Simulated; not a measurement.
**Zn3P: a listed cell, distorted in several ways**

Aim: see how energy, forces, stress and gap of Zn3P answer to moves of single atoms, further strains and shifts, swapped elements, other functionals. Nothing is relaxed unless a step says so.

Program: an electronic-structure code. Level of theory: DFT PBE, scalar-relativistic, plane waves, PAW. These are calculated values, not measurements.

## 1. Starting point

The structure is cubic, space group Pm-3m (No. 221). Conventional cell: a = 3.976 Å, b = 3.976 Å, c = 3.976 Å, α = 90.00°, β = 90.00°, γ = 90.00°. Zn (site symmetry 4/mmm) is surrounded by 8 Zn at 2.81 Å and 4 P at 2.81 Å. Around P (site symmetry m-3m) lie 12 Zn at 2.81 Å.

Coordinates:

```cif
data_structure
_symmetry_space_group_name_H-M 'Pm-3m'
_symmetry_Int_Tables_number 221
_cell_length_a 3.9755
_cell_length_b 3.9755
_cell_length_c 3.9755
_cell_angle_alpha 90.000
_cell_angle_beta 90.000
_cell_angle_gamma 90.000
_cell_volume 62.83
loop_
_atom_site_label
_atom_site_type_symbol
_atom_site_symmetry_multiplicity
_atom_site_Wyckoff_symbol
_atom_site_fract_x
_atom_site_fract_y
_atom_site_fract_z
_atom_site_occupancy
Zn1 Zn 3 c 0.00000 0.50000 0.50000 1
P1 P 1 a 0.00000 0.00000 0.00000 1
```

The structure comes from the Materials Project (structure only).

## 2. A change within the space group

The change: strain xx, yy, zz, yz, xz, xy = +2.3, +2.3, +2.3, +0.0, +0.0, +0.0 %.

The input, input.yaml:

```yaml
crystal:
  lattice:
    - [4.0678692831, 0.0, 0.0]
    - [0.0, 4.0678692831, 0.0]
    - [0.0, 0.0, 4.0678692831]
  atoms:
    - { symbol: Zn, position: [0.0, 0.5, 0.5] }
    - { symbol: Zn, position: [0.5, 0.0, 0.5] }
    - { symbol: Zn, position: [0.5, 0.5, 0.0] }
    - { symbol: P, position: [0.0, 0.0, 0.0] }
basis:
  ecutwfc: 420
kpoints:
  mp_grid: { grid: [10, 10, 10] }
hamiltonian:
  xc: pbe
scf:
  occupations: { method: gaussian, width: 0.1 }
output:
  forces: true
  stress: true
  eigenvalues: true
  populations: true
```

Output (excerpt; [...] marks lines left out):

```text
Warning: RAYON_NUM_THREADS=1 ignored (pool sized by the plan → 1); use --threads N
[...]
Pseudopotentials: kind: paw
Pseudopotential: Zn, paw, valence charge 12, recommended cutoff 420 eV (normal), Zn.paw
Pseudopotential: P, paw, valence charge 5, recommended cutoff 420 eV (normal), P.paw
Functional definition: PBE
[...]
Crystal: 4 atoms, lattice volume = 67.313 Å³
Basis set: ecut = 420 eV, 1357 PW (Γ), exchange–correlation on 60×60×60 points (8 copies of the dense FFT grid, shifted against one another)
Bands: 25, of which v1, the nominal top of the filled ones, is band 21 counted from 1 (20 counted from 0)
Symmetry: 48 space group operations
Space group: Pm-3m (ITA 221), of the structure as read, at distance tolerance 4.1e-5 Å
k-points: 56 of 1000
[...]
SCF iter   1: F=—  HF=-10712.003773 eV  |F-HF|=—  |Δ(HF+E_count)|=         —  Δρ=1.44e-3  dr2=1.01e-3  ethr=1.77e-3  ⟨swp⟩=6.2  Hψ=6229  notcnv=0
[...]
SCF iter   7: F=-10712.004373 eV  HF=-10712.004373 eV  |F-HF|=3.49e-10  |Δ(HF+E_count)|=   8.15e-8  Δρ=3.41e-6  dr2=6.16e-9  ethr=2.44e-10  ⟨swp⟩=7.4  Hψ=6481  notcnv=0
[...]
SCF converged after 7 iterations
Free energy (F): -10712.004373 eV
[...]
E sigma→0 (E₀):  -10712.001778 eV
Entropy (-TS):   -0.005190 eV (-1.297 meV/atom)
Fermi energy:    9.499026 eV
[...]
--- Forces (eV/Å), atoms counted from 1 ---
  atom   1  Zn     0.00000000    -0.00000000    -0.00000000
  atom   2  Zn     0.00000000    -0.00000000    -0.00000000
  atom   3  Zn     0.00000000     0.00000000     0.00000000
  atom   4  P      0.00000000    -0.00000000    -0.00000000
[...]
--- Stress (GPa, compression-positive) ---
       -5.140123      -0.000000      -0.000000
        0.000000      -5.140123       0.000000
        0.000000       0.000000      -5.140123
  P = ⅓ Tr σ = -5.1401 GPa (-51.401 kbar)
--- Band table (eV; the first three rows and the last of 56) ---
  k-point 0: bands = ["-2.5831", "1.4137", "1.7562", "1.7562", "1.7562", "1.8627", "1.8627", "2.3227", "2.3227", "2.3227", "2.4915", "2.4915", "2.6301", "2.6946", "2.6946", "2.6946", "5.5745", "6.5241", "6.5241", "6.5241", "10.0699", "10.0699", "13.6637", "13.6637", "13.6637"]
[...]
--- Löwdin populations: 4 sites ---
  site symbol       q [e]
     0     Zn     11.2512
     1     Zn     11.2512
     2     Zn     11.2512
     3      P      6.2245
  spilling = 0.024925 (of n_electrons = 41.000000)
```

Wall time 5.4 s (1 thread of an Arm CPU, shared host); peak memory 0.35 GiB.

Per atom:

```
atom  Löwdin electrons
 Zn1             11.25
 Zn2             11.25
 Zn3             11.25
  P4              6.22
```

The Löwdin counts miss 1.02 of the 41 electrons, which the atomic orbitals do not span, so they are no charges.

## 3. Substitution of an element, cell strained: Zn → Co, first probe

Against the listed cell: Co takes all sites of Zn, and lengths are scaled by 1.015 as a first guess of the size; strain xx, yy, zz, yz, xz, xy = -3.5, -3.5, -3.5, +0.0, +0.0, +0.0 %.

The input, input.yaml:

```yaml
crystal:
  lattice:
    - [3.8949739213, 0.0, 0.0]
    - [0.0, 3.8949739213, 0.0]
    - [0.0, 0.0, 3.8949739213]
  atoms:
    - { symbol: Co, position: [0.0, 0.5, 0.5], spin: 3.0 }
    - { symbol: Co, position: [0.5, 0.0, 0.5], spin: 3.0 }
    - { symbol: Co, position: [0.5, 0.5, 0.0], spin: 3.0 }
    - { symbol: P, position: [0.0, 0.0, 0.0] }
basis:
  ecutwfc: 420
kpoints:
  mp_grid: { grid: [6, 6, 6] }
hamiltonian:
  xc: pbe
scf:
  occupations: { method: gaussian, width: 0.1 }
  lower_state_search: "off"
output:
  forces: true
  stress: true
  eigenvalues: true
  populations: true
magnetization:
  spin_polarized: true
```

Output (excerpt; [...] marks lines left out):

```text
[...]
SCF converged after 13 iterations
Magnetization: 5.9027 μB (30.9513 up, 25.0487 down)
Absolute magnetization: 6.1977 μB (∫|ρ↑−ρ↓|, with the PAW one-centre terms)
Spin contamination: 0.1062 ħ² per cell (⟨S²⟩ above its minimum at these occupations)
Per-site moments (μB) at R_I (Å): [(1.973468483916407, 1.1360920198220952), (1.9734684839164078, 1.1360920198220952), (1.9734684839164076, 1.1360920198220952), (0.09565232078315983, 1.1360920198220952)]
Free energy (F): -16132.422918 eV
[...]
E sigma→0 (E₀):  -16132.404204 eV
Entropy (-TS):   -0.037428 eV (-9.357 meV/atom)
Fermi energy:    12.470826 eV
[...]
--- Forces (eV/Å), atoms counted from 1 ---
  atom   1  Co     0.00000000     0.00000000     0.00000000
  atom   2  Co     0.00000000    -0.00000000     0.00000000
  atom   3  Co     0.00000000    -0.00000000     0.00000000
  atom   4  P     -0.00000000    -0.00000000    -0.00000000
[...]
--- Stress (GPa, compression-positive) ---
      -26.987075       0.000000       0.000000
        0.000000     -26.987075       0.000000
        0.000000       0.000000     -26.987075
  P = ⅓ Tr σ = -26.9871 GPa (-269.871 kbar)
--- Band table (eV; the first three rows and the last of 40) ---
[...]
--- Löwdin populations: 4 sites ---
  site symbol       q [e]    m [muB]
     0     Co     16.5445     1.9419
     1     Co     16.5445     1.9419
     2     Co     16.5445     1.9419
     3      P      5.6796     0.2002
  spilling = 0.012268 (of n_electrons = 56.000000)
```

Run time: 7 s. Hardware: 1 thread of an Arm CPU, shared host; peak memory 0.35 GiB.

Per atom:

```
atom  moment in the atom's sphere (μB)  Löwdin electrons
 Co1                              1.97             16.54
 Co2                              1.97             16.54
 Co3                              1.97             16.54
  P4                              0.10              5.68
```

The Löwdin counts miss 0.69 of the 56 electrons, which the atomic orbitals do not span, so they are no charges.

## 4. Substitution of an element, cell strained: Zn → Co

The input, input.yaml:

```yaml
crystal:
  lattice:
    - [3.8949739213, 0.0, 0.0]
    - [0.0, 3.8949739213, 0.0]
    - [0.0, 0.0, 3.8949739213]
  atoms:
    - { symbol: Co, position: [0.0, 0.5, 0.5], spin: 2.17 }
    - { symbol: Co, position: [0.5, 0.0, 0.5], spin: 2.17 }
    - { symbol: Co, position: [0.5, 0.5, 0.0], spin: 2.17 }
    - { symbol: P, position: [0.0, 0.0, 0.0] }
basis:
  ecutwfc: 420
kpoints:
  mp_grid: { grid: [12, 12, 12] }
hamiltonian:
  xc: pbe
scf:
  occupations: { method: gaussian, width: 0.1 }
output:
  forces: true
  stress: true
  eigenvalues: true
  populations: true
magnetization:
  spin_polarized: true
```

Output:

```text
Warning: RAYON_NUM_THREADS=1 ignored (pool sized by the plan → 1); use --threads N
Engine: dft, aarch64-unknown-linux-gnu
[... 1 set-up line as earlier in the session ...]
Pseudopotential: Co, paw, valence charge 17, recommended cutoff 420 eV (normal), Co.paw
[... 2 set-up lines as earlier in the session ...]
  parameter kappa = 0.804
  parameter beta = 0.06672455060314922
  exchange = pbe_x(kappa = kappa, mu = beta*pi^2/3)
  correlation = pbe_c(beta = beta)
Crystal: 4 atoms, lattice volume = 59.090 Å³
Basis set: ecut = 420 eV, 1189 PW (Γ), exchange–correlation on 54×54×54 points (8 copies of the dense FFT grid, shifted against one another)
Bands: 38, of which v1, the nominal top of the filled ones, is band 28 counted from 1 (27 counted from 0)
[... 1 set-up line as earlier in the session ...]
Space group: Pm-3m (ITA 221), of the structure as read, at distance tolerance 3.9e-5 Å
Magnetic group: BNS 221.92 (UNI 1594), of the structure as read, at distance tolerance 3.9e-5 Å
k-points: 84 of 1728
Non-local potential: Co, projectors of the file, l = 0: 3, l = 1: 2, l = 2: 3, l = 3: 1
Non-local potential: P, projectors of the file, l = 0: 2, l = 1: 2, l = 2: 2
PAW form: soft (Blöchl's): semilocal exchange-correlation on the pseudo side does not see the compensation charge
PAW one-centre angular grid: Co, 590 points (default); XC on 64 Gauss nodes
PAW one-centre angular grid: P, 110 points (default); XC on 64 Gauss nodes
Initial density: superposition of atomic densities (chi_scale 0.1, normalization cell)
Starting moments: Σ|m| = 6.51 μB on 3 of 4 sites
Initial wavefunctions: pseudopotential atomic-orbital guess
Functional: x = pbe(κ = 0.804, μ = 0.2195149727645171), c = pbe(β = 0.06672455060314922)
iter 1 solved again at ethr=6.13e-4 eV; its pass at ethr=3.10e-3 eV (dr2=3.43e-1 eV) is discarded
SCF iter   1: F=—  HF=-16130.280113 eV  |F-HF|=—  |Δ(HF+E_count)|=         —  Δρ=2.65e-2 (↑9.99e-3 ↓2.65e-2)  dr2=3.42e-1  dr2_m=1.14e-1  M=6.027 μB ∫|m|=6.226 μB  β_m=0.30  ethr=6.13e-4  ⟨swp⟩=1.0  Hψ=30735  notcnv=0
Mixer restart at iter 1: flushing history
preconditioner: auto → Kerker (q_TF=auto, 2.704 Å⁻¹)  [metal: Δε(μ)=0.002 eV  Ē_g=6.638 eV  σ=0.100 eV  W_gap=0.01  n_scr=18 (ndim 8)  ℏωp=27.3 eV  f_vac=0.000  D(μ)=9.66/eV (n_scr^D=170)]
spin=Collinear: Kerker preconditioning applied to the charge; magnetization (m = ρ↑ − ρ↓) channel mixes plain (no charge-response kernel on spin).
SCF iter   2: F=—  HF=-16130.929808 eV  |F-HF|=—  |Δ(HF+E_count)|=   6.50e-1  Δρ=1.49e-2 (↑1.12e-2 ↓1.49e-2)  dr2=2.92e-1  dr2_m=4.22e-2  M=5.909 μB ∫|m|=6.138 μB  β_m=0.50  ethr=6.11e-4  ⟨swp⟩=1.4  Hψ=6479  notcnv=0
SCF iter   3: F=—  HF=-16131.747135 eV  |F-HF|=—  |Δ(HF+E_count)|=         —  Δρ=3.16e-2 (↑6.91e-3 ↓3.16e-2)  dr2=1.86e-1  dr2_m=1.80e-1  M=6.257 μB ∫|m|=6.516 μB  β_m=1.00  ethr=5.22e-4  ⟨swp⟩=2.4  Hψ=9918  notcnv=0  defer=1
Mixer restart at iter 3: flushing history
SCF iter   4: F=—  HF=-16132.457608 eV  |F-HF|=—  |Δ(HF+E_count)|=   7.10e-1  Δρ=5.99e-2 (↑1.71e-2 ↓5.99e-2)  dr2=2.40e0  dr2_m=2.92e-1  M=5.500 μB ∫|m|=5.852 μB  β_m=0.50  ethr=8.93e-5  ⟨swp⟩=2.0  Hψ=13602  notcnv=0  defer=464
SCF iter   5: F=—  HF=-16132.552168 eV  |F-HF|=—  |Δ(HF+E_count)|=   9.46e-2  Δρ=1.91e-2 (↑1.91e-2 ↓6.70e-3)  dr2=1.20e-1  dr2_m=3.73e-2  M=5.684 μB ∫|m|=6.024 μB  β_m=0.47  ethr=8.93e-5  ⟨swp⟩=3.1  Hψ=15521  notcnv=0  defer=472
SCF iter   6: F=—  HF=-16132.437046 eV  |F-HF|=—  |Δ(HF+E_count)|=   1.15e-1  Δρ=1.24e-2 (↑3.71e-3 ↓1.24e-2)  dr2=1.22e-1  dr2_m=2.65e-2  M=5.603 μB ∫|m|=5.948 μB  β_m=0.61  ethr=8.93e-5  ⟨swp⟩=2.0  Hψ=13653  notcnv=0  defer=461
SCF iter   7: F=—  HF=-16132.428872 eV  |F-HF|=—  |Δ(HF+E_count)|=   8.17e-3  Δρ=1.94e-3 (↑1.94e-3 ↓1.53e-3)  dr2=6.17e-3  dr2_m=5.30e-4  M=5.649 μB ∫|m|=5.990 μB  β_m=0.81  ethr=8.93e-5  ⟨swp⟩=2.0  Hψ=9594  notcnv=0  defer=461
SCF iter   8: F=—  HF=-16132.428234 eV  |F-HF|=—  |Δ(HF+E_count)|=   6.38e-4  Δρ=8.17e-4 (↑5.64e-4 ↓8.17e-4)  dr2=1.24e-3  dr2_m=1.25e-4  M=5.669 μB ∫|m|=6.011 μB  β_m=0.79  ethr=1.10e-5  ⟨swp⟩=2.1  Hψ=12048  notcnv=0  defer=458
SCF iter   9: F=—  HF=-16132.427960 eV  |F-HF|=—  |Δ(HF+E_count)|=   2.74e-4  Δρ=5.33e-4 (↑1.71e-4 ↓5.33e-4)  dr2=2.89e-4  dr2_m=2.40e-5  M=5.674 μB ∫|m|=6.016 μB  β_m=0.90  ethr=2.21e-6  ⟨swp⟩=2.0  Hψ=8901  notcnv=0  defer=458
SCF iter  10: F=—  HF=-16132.427933 eV  |F-HF|=—  |Δ(HF+E_count)|=   2.65e-5  Δρ=1.92e-4 (↑4.39e-5 ↓1.92e-4)  dr2=1.64e-5  dr2_m=6.06e-6  M=5.679 μB ∫|m|=6.021 μB  β_m=0.95  ethr=5.17e-7  ⟨swp⟩=2.0  Hψ=8080  notcnv=0  defer=458
SCF iter  11: F=—  HF=-16132.427934 eV  |F-HF|=—  |Δ(HF+E_count)|=   1.24e-7  Δρ=2.12e-5 (↑9.23e-6 ↓2.12e-5)  dr2=2.20e-7  dr2_m=9.60e-8  M=5.679 μB ∫|m|=6.020 μB  β_m=0.95  ethr=2.92e-8  ⟨swp⟩=2.1  Hψ=8424  notcnv=0  defer=458
SCF iter  12: F=—  HF=-16132.427934 eV  |F-HF|=—  |Δ(HF+E_count)|=   9.28e-9  Δρ=4.27e-6 (↑2.47e-6 ↓4.27e-6)  dr2=1.34e-8  dr2_m=4.38e-9  M=5.679 μB ∫|m|=6.020 μB  β_m=0.97  ethr=3.94e-10  ⟨swp⟩=2.0  Hψ=8702  notcnv=0  defer=458
SCF iter  13: F=-16132.427934 eV  HF=-16132.427934 eV  |F-HF|=1.64e-11  |Δ(HF+E_count)|=  2.62e-10  Δρ=7.94e-7 (↑5.18e-7 ↓7.94e-7)  dr2=3.11e-10  dr2_m=1.49e-10  M=5.679 μB ∫|m|=6.020 μB  ethr=2.40e-11  ⟨swp⟩=8.0  Hψ=25829  notcnv=0
SCF 1 converged in 13 iterations: F = -16132.427934 eV  dr2 = 3.11e-10
SCF converged after 13 iterations
Magnetization: 5.6789 μB (30.8395 up, 25.1605 down)
Absolute magnetization: 6.0203 μB (∫|ρ↑−ρ↓|, with the PAW one-centre terms)
Spin contamination: 0.1116 ħ² per cell (⟨S²⟩ above its minimum at these occupations)
Per-site moments (μB) at R_I (Å): [(1.9166176675567963, 1.1360920198220952), (1.9166176675567947, 1.1360920198220952), (1.9166176675567954, 1.1360920198220952), (0.068747687428906, 1.1360920198220952)]
Free energy (F): -16132.427934 eV
Harris-Foulkes:  -16132.427934 eV  (|F-HF|=1.64e-11)
Internal energy: -16132.389635 eV  (E = F + TS)
E sigma→0 (E₀):  -16132.408784 eV
Entropy (-TS):   -0.038299 eV (-9.575 meV/atom)
Fermi energy:    12.480286 eV
--- Per-component energies (eV) ---
  E_band       = -1011.507502
  E_kinetic    = 1404.831006
  E_local      = -10728.500955  (includes V_loc(G=0)·N_el)
  E_nonlocal   = 1412.727623
  E_hartree    = 4522.310446
  E_xc         = -527.421115
  E_vxc        = -661.432326  (∫ρ·V_xc dr)
  E_paw        = -5121.741846  (= ΣΔE_a)
  E_vpaw       = -1483.754098  (= ΣTr[D̂ρ^β])
  E_aug_tail   = 0.000302  (compensation charges beyond the density's cutoff)
  E_ewald      = -7094.595095
  E_smearing   = -0.038299  (= −TS)
  E_closure    = 0.000000  (closes the sum)
  Σ components = -16132.427934   (vs F -16132.427934, Δ=0.00e0)
--- Forces (eV/Å), atoms counted from 1 ---
  atom   1  Co     0.00000000     0.00000000    -0.00000000
  atom   2  Co     0.00000000    -0.00000000    -0.00000000
  atom   3  Co     0.00000000    -0.00000000    -0.00000000
  atom   4  P      0.00000000    -0.00000000     0.00000000
  max |Σ_I F_I| component: 1.93e-28 eV/Å
--- Stress (GPa, compression-positive) ---
      -27.634291       0.000000       0.000000
        0.000000     -27.634291       0.000000
        0.000000       0.000000     -27.634291
  P = ⅓ Tr σ = -27.6343 GPa (-276.343 kbar)
--- Band table (eV; the first three rows and the last of 168) ---
  k-point 0 ↑: bands = ["-83.6555", "-83.6423", "-83.6423", "-46.9702", "-46.9702", "-46.9702", "-46.9518", "-46.9518", "-46.9518", "-46.8293", "-46.8293", "-46.8293", "0.6064", "7.8317", "8.9568", "8.9568", "8.9584", "8.9584", "8.9584", "10.0970", "10.0970", "10.0970", "10.2814", "10.2814", "10.2814", "10.8664", "10.8664", "11.3059", "11.3172", "11.3172", "11.3172", "12.1468", "17.0611", "17.0611", "19.2631", "19.2631", "19.2631", "23.6128"]
  k-point 1 ↑: bands = ["-83.6553", "-83.6424", "-83.6422", "-46.9698", "-46.9698", "-46.9697", "-46.9520", "-46.9520", "-46.9519", "-46.8299", "-46.8296", "-46.8296", "0.6536", "7.8231", "8.7864", "8.9257", "8.9257", "8.9741", "8.9963", "9.9195", "9.9195", "10.0809", "10.1110", "10.5054", "10.5054", "10.8569", "10.8668", "11.2845", "11.3173", "11.3469", "11.3469", "12.4586", "17.0730", "17.0943", "19.1458", "19.1458", "19.2231", "22.7669"]
  k-point 2 ↑: bands = ["-83.6547", "-83.6430", "-83.6422", "-46.9685", "-46.9685", "-46.9683", "-46.9525", "-46.9525", "-46.9519", "-46.8316", "-46.8304", "-46.8304", "0.7898", "7.6446", "8.4611", "8.8299", "8.8299", "9.0196", "9.1103", "9.7849", "9.7849", "9.9751", "10.0344", "10.6896", "10.6896", "10.7989", "10.8666", "11.2217", "11.3174", "11.5246", "11.5246", "12.9816", "17.0871", "17.1090", "18.7485", "18.7485", "19.3527", "22.3405"]
  k-point 83 ↓: bands = ["-81.3935", "-81.3935", "-81.3935", "-44.7629", "-44.7629", "-44.7629", "-44.7482", "-44.6984", "-44.6984", "-44.6984", "-44.6522", "-44.6522", "2.5452", "8.5587", "8.5587", "8.5587", "9.6236", "9.6236", "9.6236", "11.4991", "11.4991", "11.4991", "12.0265", "12.2155", "12.2155", "12.2155", "12.7093", "12.7093", "12.7756", "13.0922", "13.0922", "13.0922", "15.9184", "15.9184", "15.9184", "22.7752", "22.7752", "22.7752"]
--- Löwdin populations: 4 sites ---
  site symbol       q [e]    m [muB]
     0     Co     16.5527     1.8861
     1     Co     16.5527     1.8861
     2     Co     16.5527     1.8861
     3      P      5.6562     0.1553
  spilling = 0.012245 (of n_electrons = 56.000000)
```

Wall time 34 s (1 thread of an Arm CPU, shared host); peak memory 0.55 GiB.

By site:

```
atom  moment in the atom's sphere (μB)  Löwdin electrons
 Co1                              1.92             16.55
 Co2                              1.92             16.55
 Co3                              1.92             16.55
  P4                              0.07              5.66
```

The Löwdin counts miss 0.69 of the 56 electrons, which the atomic orbitals do not span, so they are no charges.

(Continued in part 2 of 2.)
